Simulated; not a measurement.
# C4H2F4: single points with varied inputs, part 2 of 2

Gaussian basis; the settings change from run to run. The steps go on from the part before.

## (9) wB97X/def2-SVPD

Set apart from the defaults: multiplicity 3, a point charge of 1.00 e beside it.

Contents of in.yaml:

```yaml
crystal:
  periodic: [false, false, false]
  atoms:
    - {symbol: C, position_ang: [1.470068, 0.167439, -1.184976]}
    - {symbol: C, position_ang: [0.714451, -0.263378, -0.186314]}
    - {symbol: F, position_ang: [1.134780, -1.235429, 0.628151]}
    - {symbol: C, position_ang: [-0.605700, 0.239397, 0.138972]}
    - {symbol: F, position_ang: [-1.052324, 1.212678, -0.660835]}
    - {symbol: C, position_ang: [-1.409650, -0.152169, 1.127672]}
    - {symbol: F, position_ang: [-2.588081, 0.375601, 1.328401]}
    - {symbol: F, position_ang: [-1.139332, -1.082690, 1.998949]}
    - {symbol: H, position_ang: [1.113345, 0.953863, -1.832468]}
    - {symbol: H, position_ang: [2.445342, -0.266511, -1.354753]}
basis:
  gaussian: {orbitals: def2-SVPD, point_charges: [{charge: 1.00, position_ang: [4.973, 0.159, -0.278]}]}
magnetization: {spin_polarized: true, initial_magnetization: 2}
hamiltonian: {xc: {name: wB97X}}
output: {forces: true}
```

The run is started by

```
dft run in.yaml --threads 4 --pin off --events-out ev --progress --plain --max-ram 11315MiB
```

Output:

```text
Functional definition: wB97X
  name "wB97X"
  cite "Chai & Head-Gordon, J. Chem. Phys. 128, 084106 (2008) doi:10.1063/1.2834918"
  cite "Becke, J. Chem. Phys. 107, 8554 (1997) doi:10.1063/1.475007"
  parameter omega = 0.3/bohr
  parameter cx = 0.157706
  parameter cx1 = 0.726479
  parameter cx2 = 1.04760
  parameter cx3 = -5.70635
  parameter cx4 = 13.2794
  parameter css1 = -4.33879
  parameter css2 = 18.2308
  parameter css3 = -31.7430
  parameter css4 = 17.2901
  parameter cos1 = 2.37031
  parameter cos2 = -11.3995
  parameter cos3 = 6.58405
  parameter cos4 = -3.78132
  # The coefficients of nought are those of the uniform gas.
  exchange = spin_sum(e_x_unif_sr(omega)*poly(b97_u_x, 1 - cx, cx1, cx2, cx3, cx4)) + cx*exact_x_sr(omega)
      + exact_x_lr(omega)
  correlation = spin_sum(e_c_pw_same_spin*poly(b97_u_same, 1, css1, css2, css3, css4))
      + integral(e_c_pw_opposite_spin*poly(b97_u_opposite, 1, cos1, cos2, cos3, cos4))
1544 factors; their error is unknown
552 factors; integrals over basis functions are off by at most 1.7e-5 eV
mean field evaluation 1: about -15021.9032 eV, gradient 3.7e1 eV
mean field evaluation 2: about -15019.4527 eV, gradient 4.7e1 eV
mean field evaluation 4: about -15028.4603 eV, gradient 2.5e0 eV
mean field evaluation 8: about -15028.5239 eV, gradient 2.6e-1 eV
mean field evaluation 16: about -15028.5195 eV, gradient 4.5e-3 eV
mean field evaluation 32: about -15028.5196 eV, gradient 8.0e-5 eV
mean field -15028.51955567 eV, -552.2879069743 hartree, gradient 3.0e-5 eV, S^2 2.009313; 2 other end points of the search recorded, 0 dependent functions left out
the calculation of the forces begins
reference -15028.51951582 eV, -552.2879055099 hartree; 32, 30 occupied and 156, 158 virtual orbitals, 1544 factors
Total energy: -15028.51951582 eV, -552.2879055099 hartree
Atom 0 at     1.470068     0.167439    -1.184976 Å, force     3.004839     1.659167    -3.435664 eV/Å
Atom 1 at     0.714451    -0.263378    -0.186314 Å, force    -6.645819    -0.100458     4.529869 eV/Å
Atom 2 at     1.134780    -1.235429     0.628151 Å, force     0.685652    -0.570367     0.244403 eV/Å
Atom 3 at    -0.605700     0.239397     0.138972 Å, force     7.254553     1.052204    -6.089933 eV/Å
Atom 4 at    -1.052324     1.212678    -0.660835 Å, force    -0.118897    -0.444527     0.618739 eV/Å
Atom 5 at    -1.409650    -0.152169     1.127672 Å, force    -4.659085    -1.667621     5.072255 eV/Å
Atom 6 at    -2.588081     0.375601     1.328401 Å, force    -0.031716     0.210127    -0.266369 eV/Å
Atom 7 at    -1.139332    -1.082690     1.998949 Å, force     0.438856    -0.083904    -0.189873 eV/Å
Atom 8 at     1.113345     0.953863    -1.832468 Å, force    -0.002384     0.188191    -0.264433 eV/Å
Atom 9 at     2.445342    -0.266511    -1.354753 Å, force     0.335251    -0.250274    -0.208196 eV/Å
Dipole moment:    -0.517284     0.099307    -0.029810 e Å
```

It took 44 s on 4 threads of Arm Neoverse V2, shared host; peak memory 1.4 GiB.

Largest force 9.530 eV/Å, dipole 2.53 D, ⟨S²⟩ 2.009.

## (10) revPBE0/x2c-TZVPPall

Set apart from the defaults: D3(BJ) dispersion, high accuracy.

in.yaml, as its differences from that of step 9:

```diff
@@ -14,5 +14,4 @@
 basis:
-  gaussian: {orbitals: def2-SVPD, point_charges: [{charge: 1.00, position_ang: [4.973, 0.159, -0.278]}]}
-magnetization: {spin_polarized: true, initial_magnetization: 2}
-hamiltonian: {xc: {name: wB97X}}
-output: {forces: true}
+  gaussian: {orbitals: x2c-TZVPPall}
+hamiltonian: {xc: {name: revPBE0}, dispersion: d3bj}
+accuracy: high
```

The command is unchanged.

Output:

```text
Functional definition: revPBE0
  name "revPBE0"
  cite "Zhang & Yang, Phys. Rev. Lett. 80, 890 (1998) doi:10.1103/PhysRevLett.80.890"
  cite "Adamo & Barone, J. Chem. Phys. 110, 6158 (1999) doi:10.1063/1.478522"
  cite "Perdew, Burke & Ernzerhof, Phys. Rev. Lett. 77, 3865 (1996) doi:10.1103/PhysRevLett.77.3865"
  parameter a = 0.25
  parameter kappa = 1.245
  parameter beta = 0.06672455060314922
  exchange = (1 - a)*pbe_x(kappa = kappa, mu = beta*pi^2/3) + a*exact_x
  correlation = pbe_c(beta = beta)
4851 factors; integrals over basis functions are off by at most 3.6e-8 eV
mean field evaluation 1: about -15049.8793 eV, gradient 5.4e1 eV
mean field evaluation 2: about -15044.4215 eV, gradient 6.8e1 eV
mean field evaluation 4: about -15055.9509 eV, gradient 4.0e0 eV
mean field evaluation 8: about -15056.3186 eV, gradient 1.3e0 eV
mean field evaluation 16: about -15056.3216 eV, gradient 3.0e-4 eV
mean field -15056.32164016 eV, -553.3096147345 hartree, gradient 2.5e-8 eV, S^2 0.000000; 0 other end points of the search recorded, 0 dependent functions left out
reference -15056.32164316 eV, -553.3096148448 hartree; 31, 31 occupied and 245, 245 virtual orbitals, 4851 factors
Total energy: -15056.75678986 eV, -553.3256061910 hartree
Relativity: scalar
```

Run time: 22 s. Hardware: 4 threads of Arm Neoverse V2, shared host; peak memory 2.2 GiB.

## (11) The runs in one table

| level | charge | multiplicity | geometry | functions | energy (eV) | time |
| --- | --- | --- | --- | --- | --- | --- |
| B97/x2c-TZVPPall | 0 | 1 | shaken | 276 | -15057.253 | 6.5 s |
| CCSD/6-31++G** | 0 | 1 | relaxed | 164 | -15008.933 | 26 s |
| HF/cc-pVTZ | 0 | 1 | relaxed | 268 | -14980.426 | 1.6 s |
| LC-wPBE/cc-pVTZ | 0 | 1 | relaxed | 268 | -15042.587 | 13 s |
| rPW86-PBE/x2c-TZVPPall | 0 | 1 | shaken | 276 | -15090.370 | 6.5 s |
| r2SCAN50/def2-SVP | 1 | 2 | relaxed | 122 | -15013.916 | 8.5 s |
| wB97X/x2c-TZVPPall | 0 | 3 | shaken | 276 | -15056.187 | 51 s |
| wB97X/def2-SVPD | 0 | 3 | relaxed, point charge | 188 | -15028.520 | 44 s |
| revPBE0/x2c-TZVPPall | 0 | 1 | relaxed | 276 | -15056.757 | 22 s |

## (12) Outcome

This closing draws on all 2 parts.

| quantity | value |
| --- | --- |
| runs | 9 |
| quickest | HF/cc-pVTZ, 1.6 s |
| slowest | wB97X/x2c-TZVPPall, 51 s |
| spread of total energies, same state and geometry | 76.3 eV |

In words: Run time spans a factor of 31, from HF/cc-pVTZ to wB97X/x2c-TZVPPall. The jobs differ in tasks and options as well as level. Total energies at one charge and spin differ by 76 eV between levels, so only differences within one level mean anything.
